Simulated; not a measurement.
# CaSb4: further runs on a relaxed guess, part 4 of 4

The task, for CaSb4: compute bands, density of states and charges, tighten the relaxation, test it by its phonons and see how the gap depends on the functional.

DFT PBE, scalar-relativistic, plane waves, PAW.

## 9. The same geometry with PBEsol

input.yaml reads:

```yaml
crystal:
  lattice:
    - [5.045379637, -2.1327348605, 0.0244208195]
    - [5.045379637, 2.1327348605, 0.0244208195]
    - [-4.6644640237, 0.0, 7.9196363243]
  atoms:
    - { symbol: Ca, position: [0.5, 0.5, 0.0] }
    - { symbol: Sb, position: [0.8325333029, 0.8325333029, 0.4133074275] }
    - { symbol: Sb, position: [0.7095700845, 0.7095700845, 0.8237508877] }
    - { symbol: Sb, position: [0.2904299155, 0.2904299155, 0.1762491123] }
    - { symbol: Sb, position: [0.1674666971, 0.1674666971, 0.5866925725] }
basis:
  ecutwfc: 420
kpoints:
  mp_grid: { grid: [10, 10, 6] }
  band_path:
    path:
      - [[0.0, 0.0, 0.0], [-0.30982543, 0.30982543, 0.0]]
      - [[-0.69017457, -0.30982543, 0.0], [-0.5, -0.5, 0.0], [0.0, 0.0, 0.0], [-0.5, -0.5, 0.5], [-0.72323319, -0.27676681, 0.5]]
      - [[-0.27676681, 0.27676681, 0.5], [0.0, 0.0, 0.5], [0.0, 0.0, 0.0]]
      - [[-0.5, 0.0, 0.5], [0.0, 0.0, 0.0], [-0.5, 0.0, 0.0]]
    npoints: 14
hamiltonian:
  xc: pbesol
scf:
  occupations: { method: gaussian, width: 0.1 }
  n_extra_bands: 12
output:
  forces: true
  stress: true
  eigenvalues: true
  populations: true
  dos: { projected: true, de: 0.02, nscf_kmesh: { grid: [12, 12, 8] } }
  bader: true
  write_density: true
  write_potential: true
  elf: true
  volumetric_format: npy
```

The run is started by

```sh
> dft run input.yaml --threads 1 --pin off --max-ram 2560MiB --backend cpu --events-out ev --progress --plain --runs-dir out
```

What it wrote:

```text
Warning: RAYON_NUM_THREADS=1 ignored (pool sized by the plan → 1); use --threads N
scf.n_extra_bands = 12 over 35 filled bands (N_el = 70.0): the run solves 47 bands
Engine: dft, aarch64-unknown-linux-gnu
Pseudopotentials: kind: paw
Pseudopotential: Ca, paw, valence charge 10, recommended cutoff 420 eV (normal), Ca.paw
Pseudopotential: Sb, paw, valence charge 15, recommended cutoff 420 eV (normal), Sb.paw
Functional definition: PBEsol
  exchange = pbesol_x
  correlation = pbesol_c
Crystal: 5 atoms, lattice volume = 170.924 Å³
Basis set: ecut = 420 eV, 3329 PW (Γ), exchange–correlation on 80×80×128 points (8 copies of the dense FFT grid, shifted against one another)
Bands: 47, of which v1, the nominal top of the filled ones, is band 35 counted from 1 (34 counted from 0)
Symmetry: 4 space group operations
Space group: C2/m (ITA 12), of the structure as read, at distance tolerance 5.5e-5 Å
k-points: 172 of 600
Non-local potential: Ca, projectors of the file, l = 0: 3, l = 1: 2, l = 2: 2
Non-local potential: Sb, projectors of the file, l = 0: 2, l = 1: 2, l = 2: 2, l = 3: 2
PAW form: soft (Blöchl's): semilocal exchange-correlation on the pseudo side does not see the compensation charge
PAW frozen core: Ca, regenerated for the run's functional, and the local potential with it (the file was generated under x = pbe(κ = 0.804, μ = 0.2195149727645171), c = pbe(β = 0.06672455060314922))
PAW frozen core: Sb, regenerated for the run's functional, and the local potential with it (the file was generated under x = pbe(κ = 0.804, μ = 0.2195149727645171), c = pbe(β = 0.06672455060314922))
PAW one-centre angular grid: Ca, 110 points (default); XC on 64 Gauss nodes
PAW one-centre angular grid: Sb, 590 points (default); XC on 64 Gauss nodes
Initial density: superposition of atomic densities (neutral atoms: chi_scale 0, normalization atom), corrected by the library's trained network
Initial wavefunctions: pseudopotential atomic-orbital guess
Functional: x = pbesol(κ = 0.804, μ = 0.12345679012345678), c = pbesol(β = 0.046)
SCF iter   1: F=—  HF=-27427.336970 eV  |F-HF|=—  |Δ(HF+E_count)|=         —  Δρ=2.98e-3  dr2=2.23e-2  ethr=1.77e-3  ⟨swp⟩=11.0  Hψ=41351  notcnv=0  defer=86
preconditioner: auto → LDOS  [metal: Δε(μ)=0.010 eV  Ē_g=7.968 eV  σ=0.100 eV  W_gap=0.06  n_scr=30 (ndim 8)  ℏωp=13.3 eV  f_vac=0.033  D(μ)=1.30/eV (n_scr^D=2)  β→1.0]
SCF iter   2: F=—  HF=-27427.341616 eV  |F-HF|=—  |Δ(HF+E_count)|=   4.65e-3  Δρ=2.04e-3  dr2=2.04e-2  ethr=3.19e-5  ⟨swp⟩=2.0  Hψ=16620  notcnv=0  defer=909
SCF iter   3: F=—  HF=-27427.336478 eV  |F-HF|=—  |Δ(HF+E_count)|=   5.14e-3  Δρ=3.63e-4  dr2=3.70e-4  ethr=2.92e-5  ⟨swp⟩=2.0  Hψ=10705  notcnv=0  defer=909
SCF iter   4: F=—  HF=-27427.336427 eV  |F-HF|=—  |Δ(HF+E_count)|=   5.11e-5  Δρ=1.66e-4  dr2=1.31e-4  ethr=5.28e-7  ⟨swp⟩=2.0  Hψ=13024  notcnv=0  defer=909
SCF iter   5: F=—  HF=-27427.336409 eV  |F-HF|=—  |Δ(HF+E_count)|=   1.77e-5  Δρ=4.97e-5  dr2=6.01e-6  ethr=1.87e-7  ⟨swp⟩=3.0  Hψ=11420  notcnv=0  defer=909
SCF iter   6: F=—  HF=-27427.336499 eV  |F-HF|=—  |Δ(HF+E_count)|=   8.94e-5  Δρ=1.30e-5  dr2=3.82e-7  ethr=8.58e-9  ⟨swp⟩=2.0  Hψ=13707  notcnv=0  defer=760
SCF iter   7: F=-27427.336499 eV  HF=-27427.336499 eV  |F-HF|=3.48e-8  |Δ(HF+E_count)|=   5.32e-8  Δρ=4.97e-6  dr2=6.18e-8  ethr=1.43e-10  ⟨swp⟩=15.4  Hψ=59076  notcnv=0
SCF 1 converged in 7 iterations: F = -27427.336499 eV  dr2 = 6.18e-8
NSCF: frozen V_eff on 130 k-points
NSCF: frozen V_eff on 320 k-points
SCF converged after 7 iterations
Free energy (F): -27427.336499 eV
Harris-Foulkes:  -27427.336499 eV  (|F-HF|=3.48e-8)
Internal energy: -27427.329988 eV  (E = F + TS)
E sigma→0 (E₀):  -27427.333244 eV
Entropy (-TS):   -0.006510 eV (-1.302 meV/atom)
Fermi energy:    7.851290 eV
--- Per-component energies (eV) ---
  E_band       = -939.871957
  E_kinetic    = 1104.921638
  E_local      = -7940.779985  (includes V_loc(G=0)·N_el)
  E_nonlocal   = 1520.863092
  E_hartree    = 3485.730608
  E_xc         = -684.013744
  E_vxc        = -554.474487  (∫ρ·V_xc dr)
  E_paw        = -18835.680782  (= ΣΔE_a)
  E_vpaw       = -2041.866652  (= ΣTr[D̂ρ^β])
  E_aug_tail   = -0.000013  (compensation charges beyond the density's cutoff)
  E_ewald      = -6079.817024
  E_core_change = 1.446222  (= ΣΔE_core)
  E_smearing   = -0.006510  (= −TS)
  E_closure    = 0.000000  (closes the sum)
  Σ components = -27427.336499   (vs F -27427.336499, Δ=0.00e0)
--- Forces (eV/Å), atoms counted from 1 ---
  atom   1  Ca     0.00000000     0.00000000     0.00000000
  atom   2  Sb     0.07196541     0.00000000    -0.04951747
  atom   3  Sb     0.03127691     0.00000000    -0.05256798
  atom   4  Sb    -0.03127691    -0.00000000     0.05256798
  atom   5  Sb    -0.07196541    -0.00000000     0.04951747
  max |Σ_I F_I| component: 0.00e0 eV/Å
--- Stress (GPa, compression-positive) ---
       -1.758428       0.000000       0.139027
        0.000000      -2.124693       0.000000
        0.139027       0.000000      -2.028729
  P = ⅓ Tr σ = -1.9706 GPa (-19.706 kbar)
--- Band table (eV; the first three rows and the last of 172) ---
  k-point 0: bands = ["-33.6678", "-21.5343", "-21.4971", "-21.4923", "-21.4703", "-21.4587", "-21.4563", "-21.4563", "-21.4340", "-21.4218", "-21.3897", "-20.9868", "-20.9806", "-20.9800", "-20.9585", "-20.8676", "-20.8643", "-20.8540", "-20.8475", "-20.8197", "-20.8093", "-14.7966", "-14.7467", "-14.7171", "-3.9912", "-2.4082", "-1.0191", "1.6967", "4.1934", "5.1629", "5.6362", "6.0081", "6.1058", "6.7549", "6.7886", "7.9603", "8.5305", "8.5822", "9.1575", "10.1794", "10.6219", "10.9931", "11.0026", "12.0635", "12.2366", "12.2489", "12.5388"]
  k-point 1: bands = ["-33.6678", "-21.5343", "-21.4969", "-21.4925", "-21.4702", "-21.4588", "-21.4564", "-21.4563", "-21.4340", "-21.4218", "-21.3897", "-20.9868", "-20.9805", "-20.9800", "-20.9587", "-20.8676", "-20.8643", "-20.8541", "-20.8475", "-20.8195", "-20.8095", "-14.7966", "-14.7467", "-14.7171", "-3.9538", "-2.5741", "-0.7720", "1.5144", "4.2093", "5.2253", "5.5912", "6.0618", "6.1365", "6.6189", "6.8747", "7.9629", "8.5483", "8.6360", "9.2758", "10.0901", "10.4344", "10.8792", "11.0003", "12.0888", "12.1597", "12.3308", "12.4639"]
  k-point 2: bands = ["-33.6678", "-21.5343", "-21.4965", "-21.4927", "-21.4701", "-21.4588", "-21.4566", "-21.4563", "-21.4340", "-21.4219", "-21.3897", "-20.9869", "-20.9801", "-20.9800", "-20.9590", "-20.8676", "-20.8643", "-20.8541", "-20.8474", "-20.8192", "-20.8098", "-14.7966", "-14.7467", "-14.7171", "-3.8621", "-2.8533", "-0.2442", "1.0579", "4.2421", "5.3512", "5.5234", "6.1397", "6.1468", "6.4253", "7.1142", "7.8133", "8.7670", "8.7815", "9.3481", "9.7967", "10.1259", "10.9186", "10.9297", "11.9158", "12.1034", "12.3506", "12.7155"]
  k-point 171: bands = ["-33.6678", "-21.5362", "-21.4928", "-21.4858", "-21.4785", "-21.4751", "-21.4664", "-21.4504", "-21.4225", "-21.4159", "-21.3867", "-20.9865", "-20.9800", "-20.9798", "-20.9594", "-20.8671", "-20.8645", "-20.8532", "-20.8476", "-20.8196", "-20.8093", "-14.7970", "-14.7555", "-14.7182", "-3.4628", "-2.8101", "-0.4649", "0.3290", "3.8808", "4.3475", "5.3469", "5.9142", "6.0047", "6.1705", "8.2471", "9.0118", "9.3501", "9.5037", "9.8857", "10.0025", "10.2881", "11.0179", "11.5105", "11.8518", "12.1036", "12.4246", "13.3197"]
--- Löwdin populations: 5 sites ---
  site symbol       q [e]
     0     Ca      8.4774
     1     Sb     14.9606
     2     Sb     15.5879
     3     Sb     15.5879
     4     Sb     14.9606
  spilling = 0.006081 (of n_electrons = 70.000000)
--- Bader charges: 5 sites ---
  site symbol  charge [e]  shift [e]
     0     Ca      1.3509     0.0000
     1     Sb     -0.0122     0.0000
     2     Sb     -0.6633     0.0000
     3     Sb     -0.6632     0.0000
     4     Sb     -0.0122     0.0000
  estimated error of the sums over rays = 6.1e-4 e
```

It took 3.5 min on 1 thread of Arm Neoverse V2, shared host; peak memory 1.7 GiB.

Site by site:

| atom | Löwdin electrons | Bader charge (e) | Bader volume (Å³) |
| --- | --- | --- | --- |
| Ca1 | 8.48 | +1.35 | 16.8 |
| Sb2 | 14.96 | -0.01 | 35.0 |
| Sb3 | 15.59 | -0.66 | 42.0 |
| Sb4 | 15.59 | -0.66 | 42.0 |
| Sb5 | 14.96 | -0.01 | 35.0 |

The Löwdin counts miss 0.43 of the 70 electrons, which the atomic orbitals do not span, so they are no charges.

From bands.tsv, the levels nearest the Fermi level at the path's corners, in eV from the Fermi level:

```
point  band 32  band 33  band 34  band 35  band 36  band 37  band 38  band 39
    Γ    -1.84    -1.75    -1.10    -1.06     0.11     0.68     0.73     1.31
    C    -2.24    -2.22    -1.29    -1.25     0.51     0.87     1.72     2.40
   C2    -2.24    -2.22    -1.29    -1.25     0.51     0.87     1.72     2.40
   Y2    -1.73    -1.58    -1.40     0.19     0.21     0.77     1.36     2.56
    Γ    -1.84    -1.75    -1.10    -1.06     0.11     0.68     0.73     1.31
   M2    -1.94    -1.85    -1.68     0.40     1.16     1.50     1.65     2.03
    D    -2.93    -2.41    -1.92    -1.26     0.75     1.16     1.35     2.53
   D2    -2.93    -2.41    -1.92    -1.26     0.75     1.16     1.35     2.53
    A    -1.73    -1.67    -1.52    -0.46    -0.26     1.00     1.16     1.47
    Γ    -1.84    -1.75    -1.10    -1.06     0.11     0.68     0.73     1.31
   L2    -3.12    -2.54    -1.67    -1.38     1.00     1.37     1.49     2.22
    Γ    -1.84    -1.75    -1.10    -1.06     0.11     0.68     0.73     1.31
   V2    -2.53    -1.73    -1.57    -1.14    -0.06     0.70     0.78     1.58
```

States per cell in windows of 1 eV, from dos.tsv and pdos.tsv (zero at the Fermi level):

```csv
from,to,total,Sb 5s,Sb 5p
-8,-7,1.18,0.96,0.21
-7,-6,0.22,0.19,0.03
-6,-5,0.00,0.00,0.00
-5,-4,1.68,0.05,1.55
-4,-3,3.51,0.16,3.23
-3,-2,3.35,0.22,2.94
-2,-1,4.30,0.22,3.81
-1,0,1.14,0.09,0.96
0,1,3.16,0.25,2.38
1,2,3.82,0.17,2.11
2,3,4.70,0.12,1.98
3,4,5.52,0.07,1.40
```

The solved bands begin to run out at 4.6 eV, so nothing above is shown.

A further 55 or so states lie below the table's range.

Axes a, b and c in the maps are those of this run's conventional cell (a, b, c = 10.091, 4.265, 9.191 Å).

Density in a lattice plane of the grid's cell (edges 10.09 and 9.19 Å, at 0.000 of the third edge), which holds Ca and Sb.

Ten even steps from '0' (0.01 e/Å³) to '9' (20.31 e/Å³):
```
000000000001100000000000
000000000000000001200000
000000000000000039400000
000000000000000034000000
000000000000000000000000
000001000000000000000000
000285000000000000000000
000461000000000000000000
000000000000000000000000
000000000000000000016400
000000000000000000058200
000000000000000000010000
000000000000000000000000
000000043000000000000000
000000493000000000000000
000000210000000000000000
000000000000110000000000
000000000002320000000000
```
Columns run along the first of these edges and rows up along the second, over one cell in 24 and 18 even steps from the bottom left corner. Atoms in the plane (fractional): Ca at (0.50, 1.00), Sb at (0.83, 0.41), Sb at (0.71, 0.82), Sb at (0.29, 0.18), Sb at (0.17, 0.59).

ELF in the same plane.

Ten even steps from '0' (0.00) to '9' (0.85):
```
123321110299981475446984
100000000167416841036983
000001221000178400036851
000123443101696300246410
002344455301685433442000
123322356201465444210011
443100366100123321002554
653002572000001100157656
753245720000000002754235
665675100110000027520035
445520012332100166300134
111001244456410265322332
000024433458610355444320
001464200369610134432100
015863000487100012210000
138963014861476100000000
148964457418999201112332
237876542079897024567873
```
Columns run along the first of these edges and rows up along the second, over one cell in 24 and 18 even steps from the bottom left corner. Atoms in the plane (fractional): Ca at (0.50, 1.00), Sb at (0.83, 0.41), Sb at (0.71, 0.82), Sb at (0.29, 0.18), Sb at (0.17, 0.59).

Both are smooth fields of the valence electrons: close to the nuclei they are not physical.

Outside the cores ELF peaks at 0.84 beside Sb, off the lines to its neighbours, 1.5 Å from Sb; 0.67 on the Sb–Sb line, 1.5 Å from Sb.

## 10. Comparison of the levels of theory

| level | gap (eV) | pressure (GPa) | CPU time | against the first |
| --- | --- | --- | --- | --- |
| PBE | 0.00 | 0.0 | 3.5 min | × 1 |
| PBEsol | 0.00 | -2.0 | 3.5 min | × 1 |

All at the geometry relaxed with the first.

## 11. Results

This closing draws on all 4 parts.

| quantity | value |
| --- | --- |
| gap | none (metal) |
| states at the Fermi level | 0.62 per eV per cell |
| Bader charges | Ca +1.36, Sb -0.67 to -0.01 e |
| gap (PBEsol) | none (metal) |
| states at the Fermi level (PBEsol) | 0.67 per eV per cell |
| Bader charges (PBEsol) | Ca +1.35, Sb -0.66 to -0.01 e |

**Reading.** Bands cross the Fermi level: a metal at this level of theory. Of the projected weight within 0.25 eV of the Fermi level, the largest part is Sb 5p (87 %). The projections leave out shells that the potentials don't hold, such as empty d states. Charge transfer between the atoms is strong (Bader charges up to 1.4 e). All levels find a metal. At this fixed cell PBEsol gives -2.0 GPa, so it would relax to a smaller volume. Spin-orbit coupling is left out, which matters for the bands of Sb.
